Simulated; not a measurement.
# BAs (F-43m): Berry-phase polarisation, by script

Aim: a Berry-phase polarisation, for BAs (F-43m), run from a script.

Program: an electronic-structure code, driven from Python. Level of theory: DFT PBE, plane waves, PAW. These are calculated values, not measurements.

### 1 The structure

Symmetry: F-43m, No. 216, cubic system. The conventional cell has a = 4.777 Å, b = 4.777 Å, c = 4.777 Å, α = 90.00°, β = 90.00°, γ = 90.00°. Around B (site symmetry -43m) lie 4 As at 2.07 Å. Around As (site symmetry -43m) lie 4 B at 2.07 Å.

The script holds or builds the structure itself.

### 2 Script

bas.py

```python
'''Berry-phase polarisation of BAs, and a Born charge from a small shift.'''

import dft as az
import numpy as np

vectors = np.array([
    [0.0, 2.3885, 2.3885],
    [2.3885, 0.0, 2.3885],
    [2.3885, 2.3885, 0.0],
])
bas = (
    az.Lattice.of(vectors)
    .atom('B', [0.0, 0.0, 0.0])
    .atom('As', [0.25, 0.25, 0.25])
)

def berry(structure):
    return (
        structure.calculation()
        .functional('pbe')
        .pseudopotentials('paw')
        .basis(420)  # cutoff of the orbital basis
        .kpoints(6, 6, 6, center='gamma')  # the mesh must be finer for metals
        .occupations('fixed')  # whole-number filling, right only where there is a gap
        .polarization()
        .run()
        .polarization()
    )


vectors = np.array(bas.lattice.vectors)
shifted = bas.move(1, to=np.array(bas.sites[1].position) + 0.01 * np.linalg.inv(vectors)[1])
before, after = berry(bas), berry(shifted)
for label, p in (('as typed', before), ('shifted', after)):
    print(label, 'reduced polarisation:', [round(axis.reduced, 4) for axis in p.axes], 'modulo', p.modulus)
# take the change on the nearest branch, then turn it into a dipole per cell
change = np.array([b.reduced - a.reduced for a, b in zip(before.axes, after.axes)])
change -= before.modulus * np.round(change / before.modulus)
dipole = change @ vectors
print('dipole change (e A):', np.round(dipole, 4) + 0.0)
print('column of the Born charge of', bas.sites[1].symbol, 'for a shift along y:', np.round(dipole / 0.01, 2) + 0.0)
```

### 3 What the engine is handed

The package turns the script's settings into the engine's input (first run):

```yaml
crystal:
  lattice:
    - [0.0, 2.3885, 2.3885]
    - [2.3885, 0.0, 2.3885]
    - [2.3885, 2.3885, 0.0]
  atoms:
    - { symbol: B, position: [0.0, 0.0, 0.0] }
    - { symbol: As, position: [0.25, 0.25, 0.25] }
basis:
  ecutwfc: 420.0
kpoints:
  mp_grid:
    grid: [6, 6, 6]
    shift: [0.0, 0.0, 0.0]
hamiltonian:
  xc: pbe
  pseudopotentials:
    kind: paw
scf:
  occupations:
    method: fixed
output:
  polarization: {}
```

### 4 The run

On the command line:

```sh
$ python bas.py
```

What it wrote:

```text
as typed reduced polarisation: [3.25, 3.25, 3.25] modulo 1
shifted reduced polarisation: [3.2511, 3.2489, 3.2511] modulo 1
dipole change (e A): [0.     0.0051 0.    ]
column of the Born charge of As for a shift along y: [0.   0.51 0.  ]
```

Run time: 4.3 s. Hardware: 1 thread of Arm Neoverse V2, shared host; peak memory 0.37 GiB.

### 5 Inputs of later runs

The engine's inputs for the other runs:

Run 2, against run 1:

```diff
@@ -8 +8 @@
-    - { symbol: As, position: [0.25, 0.25, 0.25] }
+    - { symbol: As, position: [0.25209336403600585, 0.24790663596399415, 0.25209336403600585] }
```

Lines on the test bed's own set-up are left out of the output.

### 6 The engine's runs

The 2 runs, in the order started:

| run | space group | shift of atom 2 from run 1 (Å) | energy from run 1 (meV/atom) | gap on the mesh (eV) | SCF cycles | CPU time (s) |
| --- | --- | --- | --- | --- | --- | --- |
| 1 | F-43m | 0.000 | 0.00 | 1.28 | 6 | 1.4 |
| 2 | Imm2 | 0.010 | 0.42 | 1.21 | 6 | 2.5 |

### 7 Summary of results

```
                   quantity         value
Born charge of As, column y  0, 0.51, 0 e
              runs compared             2
```

**Reading.** Both runs converged. Polarisation is defined up to a quantum, so only the change along a continuous path has meaning.
